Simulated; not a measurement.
# FeCo3: how settings move the results, part 2 of 2

Aim, for FeCo3: test the k-point mesh shifted by half a step.

DFT PBEsol, scalar-relativistic, plane waves, PAW.

### 5 K-point mesh shifted by half a step set to 10×10×10

input.yaml reads:

```yaml
crystal:
  lattice:
    - [3.53570262, 0.0, 0.0]
    - [0.0, 3.53570262, 0.0]
    - [0.0, 0.0, 3.53570262]
  atoms:
    - { symbol: Fe, position: [0.0, 0.0, 0.0], spin: 2.85 }
    - { symbol: Co, position: [0.5, 0.5, 0.0], spin: 1.83 }
    - { symbol: Co, position: [0.5, 0.0, 0.5], spin: 1.83 }
    - { symbol: Co, position: [0.0, 0.5, 0.5], spin: 1.83 }
basis:
  ecutwfc: 420
kpoints:
  mp_grid: { grid: [10, 10, 10], shift: [0.5, 0.5, 0.5] }
hamiltonian:
  xc: pbesol
scf:
  occupations: { method: gaussian, width: 0.1 }
output:
  forces: true
  stress: true
  eigenvalues: true
  populations: true
magnetization:
  spin_polarized: true
```

On the command line:

```console
dft run input.yaml --threads 1 --pin off --max-ram 2560MiB --backend cpu --events-out ev --progress --plain --runs-dir out
```

The log of the run:

```text
Warning: RAYON_NUM_THREADS=1 ignored (pool sized by the plan → 1); use --threads N
Engine: dft, x86_64-unknown-linux-gnu
Pseudopotentials: kind: paw
Pseudopotential: Fe, paw, valence charge 16, recommended cutoff 420 eV (normal), Fe.paw
Pseudopotential: Co, paw, valence charge 17, recommended cutoff 420 eV (normal), Co.paw
Functional definition: PBEsol
  exchange = pbesol_x
  correlation = pbesol_c
Crystal: 4 atoms, lattice volume = 44.201 Å³
Basis set: ecut = 420 eV, 847 PW (Γ), exchange–correlation on 48×48×48 points (8 copies of the dense FFT grid, shifted against one another)
Bands: 46, of which v1, the nominal top of the filled ones, is band 34 counted from 1 (33 counted from 0)
Symmetry: 48 space group operations
Space group: Pm-3m (ITA 221), of the structure as read, at distance tolerance 3.5e-5 Å
Magnetic group: BNS 221.92 (UNI 1594), of the structure as read, at distance tolerance 3.5e-5 Å
k-points: 35 of 1000
Non-local potential: Fe, projectors of the file, l = 0: 3, l = 1: 2, l = 2: 3, l = 3: 1
Non-local potential: Co, projectors of the file, l = 0: 3, l = 1: 2, l = 2: 3, l = 3: 1
PAW form: soft (Blöchl's): semilocal exchange-correlation on the pseudo side does not see the compensation charge
PAW frozen core: Fe, regenerated for the run's functional, and the local potential with it (the file was generated under x = pbe(κ = 0.804, μ = 0.2195149727645171), c = pbe(β = 0.06672455060314922))
PAW frozen core: Co, regenerated for the run's functional, and the local potential with it (the file was generated under x = pbe(κ = 0.804, μ = 0.2195149727645171), c = pbe(β = 0.06672455060314922))
PAW one-centre angular grid: Fe, 590 points (default); XC on 64 Gauss nodes
PAW one-centre angular grid: Co, 590 points (default); XC on 64 Gauss nodes
Initial density: superposition of atomic densities (chi_scale 0.1, normalization cell)
Starting moments: Σ|m| = 8.34 μB on 4 of 4 sites
Initial wavefunctions: pseudopotential atomic-orbital guess
Functional: x = pbesol(κ = 0.804, μ = 0.12345679012345678), c = pbesol(β = 0.046)
SCF iter   1: F=—  HF=-19727.338016 eV  |F-HF|=—  |Δ(HF+E_count)|=         —  Δρ=8.91e-2 (↑7.11e-2 ↓8.91e-2)  dr2=6.07e0  dr2_m=2.73e-1  M=7.280 μB ∫|m|=7.478 μB  β_m=0.30  ethr=3.10e-3  ⟨swp⟩=5.3  Hψ=10286  notcnv=0  defer=81
Mixer restart at iter 1: flushing history
preconditioner: auto → Kerker (q_TF=auto, 2.924 Å⁻¹)  [metal: Δε(μ)=0.006 eV  Ē_g=8.762 eV  σ=0.100 eV  W_gap=0.03  n_scr=18 (ndim 8)  ℏωp=33.0 eV  f_vac=0.000  D(μ)=4.92/eV (n_scr^D=80)]
spin=Collinear: Kerker preconditioning applied to the charge; magnetization (m = ρ↑ − ρ↓) channel mixes plain (no charge-response kernel on spin).
SCF iter   2: F=—  HF=-19725.241412 eV  |F-HF|=—  |Δ(HF+E_count)|=    2.10e0  Δρ=4.28e-2 (↑1.40e-2 ↓4.28e-2)  dr2=4.51e-1  dr2_m=2.71e-1  M=7.680 μB ∫|m|=7.948 μB  β_m=0.35  ethr=3.10e-3  ⟨swp⟩=2.2  Hψ=5531  notcnv=0  defer=314
SCF iter   3: F=—  HF=-19726.206496 eV  |F-HF|=—  |Δ(HF+E_count)|=   9.65e-1  Δρ=2.00e-2 (↑2.00e-2 ↓1.66e-2)  dr2=3.88e-2  dr2_m=1.12e-1  M=7.633 μB ∫|m|=7.973 μB  β_m=0.56  ethr=6.73e-4  ⟨swp⟩=2.0  Hψ=3894  notcnv=0  defer=314
SCF iter   4: F=—  HF=-19727.355726 eV  |F-HF|=—  |Δ(HF+E_count)|=    1.15e0  Δρ=1.75e-2 (↑1.75e-2 ↓1.00e-2)  dr2=1.40e-1  dr2_m=2.52e-2  M=7.510 μB ∫|m|=7.933 μB  β_m=0.78  ethr=5.78e-5  ⟨swp⟩=2.0  Hψ=6174  notcnv=0  defer=314
SCF iter   5: F=—  HF=-19727.692590 eV  |F-HF|=—  |Δ(HF+E_count)|=   3.37e-1  Δρ=1.09e-2 (↑1.09e-2 ↓4.01e-3)  dr2=5.44e-2  dr2_m=8.07e-3  M=7.444 μB ∫|m|=7.922 μB  β_m=0.63  ethr=5.78e-5  ⟨swp⟩=2.0  Hψ=6238  notcnv=0  defer=314
SCF iter   6: F=—  HF=-19727.694004 eV  |F-HF|=—  |Δ(HF+E_count)|=   1.41e-3  Δρ=4.91e-3 (↑4.91e-3 ↓1.85e-3)  dr2=6.94e-3  dr2_m=3.72e-3  M=7.436 μB ∫|m|=7.917 μB  β_m=0.81  ethr=5.78e-5  ⟨swp⟩=2.0  Hψ=5645  notcnv=0  defer=314
SCF iter   7: F=—  HF=-19727.696547 eV  |F-HF|=—  |Δ(HF+E_count)|=   2.54e-3  Δρ=1.12e-3 (↑6.65e-4 ↓1.12e-3)  dr2=1.25e-3  dr2_m=6.25e-5  M=7.435 μB ∫|m|=7.928 μB  β_m=0.91  ethr=1.04e-5  ⟨swp⟩=2.1  Hψ=4476  notcnv=0  defer=314
SCF iter   8: F=—  HF=-19727.696459 eV  |F-HF|=—  |Δ(HF+E_count)|=   8.85e-5  Δρ=5.20e-4 (↑4.34e-4 ↓5.20e-4)  dr2=2.60e-4  dr2_m=5.13e-6  M=7.435 μB ∫|m|=7.928 μB  β_m=0.95  ethr=1.86e-6  ⟨swp⟩=1.7  Hψ=3717  notcnv=0  defer=314
SCF iter   9: F=—  HF=-19727.696477 eV  |F-HF|=—  |Δ(HF+E_count)|=   1.76e-5  Δρ=3.40e-4 (↑9.75e-5 ↓3.40e-4)  dr2=6.34e-5  dr2_m=6.89e-6  M=7.434 μB ∫|m|=7.928 μB  β_m=0.98  ethr=3.88e-7  ⟨swp⟩=2.0  Hψ=4300  notcnv=0  defer=314
SCF iter  10: F=—  HF=-19727.696480 eV  |F-HF|=—  |Δ(HF+E_count)|=   3.68e-6  Δρ=5.10e-5 (↑2.31e-5 ↓5.10e-5)  dr2=5.81e-7  dr2_m=4.25e-7  M=7.434 μB ∫|m|=7.928 μB  β_m=0.99  ethr=9.46e-8  ⟨swp⟩=1.6  Hψ=3793  notcnv=0  defer=314
SCF iter  11: F=—  HF=-19727.696480 eV  |F-HF|=—  |Δ(HF+E_count)|=   6.02e-8  Δρ=2.84e-5 (↑1.49e-5 ↓2.84e-5)  dr2=4.98e-7  dr2_m=2.82e-8  M=7.434 μB ∫|m|=7.928 μB  β_m=0.99  ethr=8.68e-10  ⟨swp⟩=2.0  Hψ=5576  notcnv=0  defer=314
SCF iter  12: F=—  HF=-19727.696480 eV  |F-HF|=—  |Δ(HF+E_count)|=   3.66e-8  Δρ=4.52e-6 (↑3.09e-6 ↓4.52e-6)  dr2=9.97e-9  dr2_m=2.30e-9  M=7.434 μB ∫|m|=7.928 μB  β_m=0.94  ethr=7.44e-10  ⟨swp⟩=2.2  Hψ=4300  notcnv=0  defer=314
SCF iter  13: F=-19727.696480 eV  HF=-19727.696480 eV  |F-HF|=3.49e-9  |Δ(HF+E_count)|=   1.61e-9  Δρ=2.29e-6 (↑7.53e-7 ↓2.29e-6)  dr2=3.89e-9  dr2_m=3.40e-10  M=7.434 μB ∫|m|=7.928 μB  ethr=1.49e-11  ⟨swp⟩=7.0  Hψ=12690  notcnv=0
SCF 1 converged in 13 iterations: F = -19727.696480 eV  dr2 = 3.89e-9
SCF converged after 13 iterations
Magnetization: 7.4337 μB (37.2169 up, 29.7831 down)
Absolute magnetization: 7.9298 μB (∫|ρ↑−ρ↓|, with the PAW one-centre terms)
Spin contamination: 0.1176 ħ² per cell (⟨S²⟩ above its minimum at these occupations)
Per-site moments (μB) at R_I (Å): [(2.6042975026319737, 1.0312992107801802), (1.679935200620589, 1.0312992107801802), (1.6799352006205872, 1.0312992107801802), (1.679935200620587, 1.0312992107801802)]
Free energy (F): -19727.696480 eV
Harris-Foulkes:  -19727.696480 eV  (|F-HF|=3.49e-9)
Internal energy: -19727.679410 eV  (E = F + TS)
E sigma→0 (E₀):  -19727.687945 eV
Entropy (-TS):   -0.017070 eV (-4.267 meV/atom)
Fermi energy:    18.388269 eV
--- Per-component energies (eV) ---
  E_band       = -956.530145
  E_kinetic    = 1710.483624
  E_local      = -10614.200447  (includes V_loc(G=0)·N_el)
  E_nonlocal   = 1588.341073
  E_hartree    = 4440.966169
  E_xc         = -589.766120
  E_vxc        = -764.154970  (∫ρ·V_xc dr)
  E_paw        = -5783.201977  (= ΣΔE_a)
  E_vpaw       = -1758.936015  (= ΣTr[D̂ρ^β])
  E_aug_tail   = 0.000982  (compensation charges beyond the density's cutoff)
  E_ewald      = -10481.047173
  E_core_change = 0.744459  (= ΣΔE_core)
  E_smearing   = -0.017070  (= −TS)
  E_closure    = 0.000000  (closes the sum)
  Σ components = -19727.696480   (vs F -19727.696480, Δ=0.00e0)
--- Forces (eV/Å), atoms counted from 1 ---
  atom   1  Fe     0.00000000     0.00000000    -0.00000000
  atom   2  Co     0.00000000    -0.00000000     0.00000000
  atom   3  Co     0.00000000    -0.00000000     0.00000000
  atom   4  Co     0.00000000     0.00000000     0.00000000
  max |Σ_I F_I| component: 2.06e-28 eV/Å
--- Stress (GPa, compression-positive) ---
       -8.148001       0.000000       0.000000
        0.000000      -8.148001       0.000000
        0.000000       0.000000      -8.148001
  P = ⅓ Tr σ = -8.1480 GPa (-81.480 kbar)
--- Band table (eV; the first three rows and the last of 70) ---
  k-point 0 ↑: bands = ["-77.3165", "-77.2666", "-77.2666", "-69.6591", "-40.8079", "-40.8027", "-40.8027", "-40.6385", "-40.6385", "-40.6352", "-40.5987", "-40.5944", "-40.5944", "-35.8307", "-35.8304", "-35.8304", "9.4891", "13.1460", "13.1460", "13.2736", "13.8594", "13.8594", "13.8617", "15.7863", "15.8407", "15.8407", "16.8466", "16.8466", "17.5744", "17.6610", "17.6610", "17.8157", "17.8157", "17.9492", "17.9870", "18.1343", "18.1343", "20.8655", "20.8655", "20.8817", "28.1204", "28.1204", "28.2385", "32.2916", "32.2916", "32.5573"]
  k-point 1 ↑: bands = ["-77.3143", "-77.2687", "-77.2665", "-69.6591", "-40.8058", "-40.7975", "-40.7907", "-40.6428", "-40.6403", "-40.6332", "-40.6088", "-40.5974", "-40.5969", "-35.8321", "-35.8308", "-35.8307", "9.7501", "13.2144", "13.2851", "13.3919", "13.9458", "13.9598", "13.9623", "15.6889", "15.9145", "15.9182", "16.7533", "16.8882", "17.3173", "17.3265", "17.4805", "17.5510", "17.5843", "17.7180", "17.9126", "17.9802", "18.1461", "19.7971", "21.6083", "21.6149", "28.1783", "28.2423", "29.6603", "31.0110", "31.1242", "32.6817"]
  k-point 2 ↑: bands = ["-77.3103", "-77.2726", "-77.2665", "-69.6591", "-40.7982", "-40.7883", "-40.7726", "-40.6490", "-40.6457", "-40.6320", "-40.6236", "-40.6029", "-40.6020", "-35.8344", "-35.8313", "-35.8312", "10.2575", "13.2576", "13.5343", "13.6323", "14.1121", "14.1605", "14.1636", "15.4947", "16.0656", "16.0706", "16.5923", "16.6363", "16.6389", "16.9674", "17.2564", "17.3053", "17.3324", "17.4402", "17.7334", "17.9452", "18.1482", "18.5123", "22.6896", "22.6929", "28.2841", "28.3120", "29.5996", "29.7016", "31.7621", "31.8562"]
  k-point 34 ↓: bands = ["-75.2458", "-75.2444", "-75.2444", "-66.6408", "-38.8985", "-38.7817", "-38.7813", "-38.7813", "-38.6204", "-38.6204", "-38.5911", "-38.5911", "-38.5906", "-32.8870", "-32.8866", "-32.8866", "14.1656", "14.2920", "14.2920", "14.3712", "17.3238", "17.3238", "17.3799", "17.4110", "17.5339", "17.5339", "17.7074", "17.7074", "17.8183", "17.9542", "17.9542", "18.0243", "19.6522", "19.7611", "19.7611", "20.0972", "20.0972", "20.3357", "20.3441", "20.3441", "25.7830", "25.7830", "25.9364", "26.3177", "39.0256", "39.0256"]
--- Löwdin populations: 4 sites ---
  site symbol       q [e]    m [muB]
     0     Fe     15.7876     2.6564
     1     Co     16.7686     1.6759
     2     Co     16.7686     1.6759
     3     Co     16.7686     1.6759
  spilling = 0.013532 (of n_electrons = 67.000000)
```

It took 7.7 s on 1 thread of Intel Xeon 6975P-C (Granite Rapids), shared host; peak memory 0.51 GiB.

This run gives -4931.9220 eV/atom at zero smearing, pressure -8.15 GPa and no gap on the mesh. Site moments in spheres: Fe +2.60, Co +1.68 (×3) μB; cell moment 7.43 μB.

### 6 What the k-point mesh shifted by half a step changes

Energies are per atom, extrapolated to zero smearing, and count from the base run (12×12×12 mesh through Γ, Gaussian smearing of 0.1 eV). Pressure is positive in compression.

```csv
shifted mesh,ΔE (meV/atom),pressure (GPa),cell moment (μB),irreducible points,SCF cycles,CPU time
6×6×6,1.97,-8.66,7.30,10,14,3.2 s
8×8×8,-3.16,-8.87,7.29,20,13,5 s
10×10×10,-1.81,-8.15,7.43,35,13,7.7 s
```

Times: CPU seconds on a shared machine, a rough guide.

### 7 What came out

The summary covers parts 1 to 2.

```
                                                 quantity                    value
largest energy shift, k-point mesh shifted by half a step  -3.16 meV/atom at 8×8×8
```

The densest shifted mesh lands 1.81 meV/atom from the base run. The cell's moment varies from 7.29 to 7.43 μB over the series. The listed cell is far from this method's equilibrium (-8.5 GPa, forces up to 0.00 eV/Å), so its values are not those of the relaxed crystal.
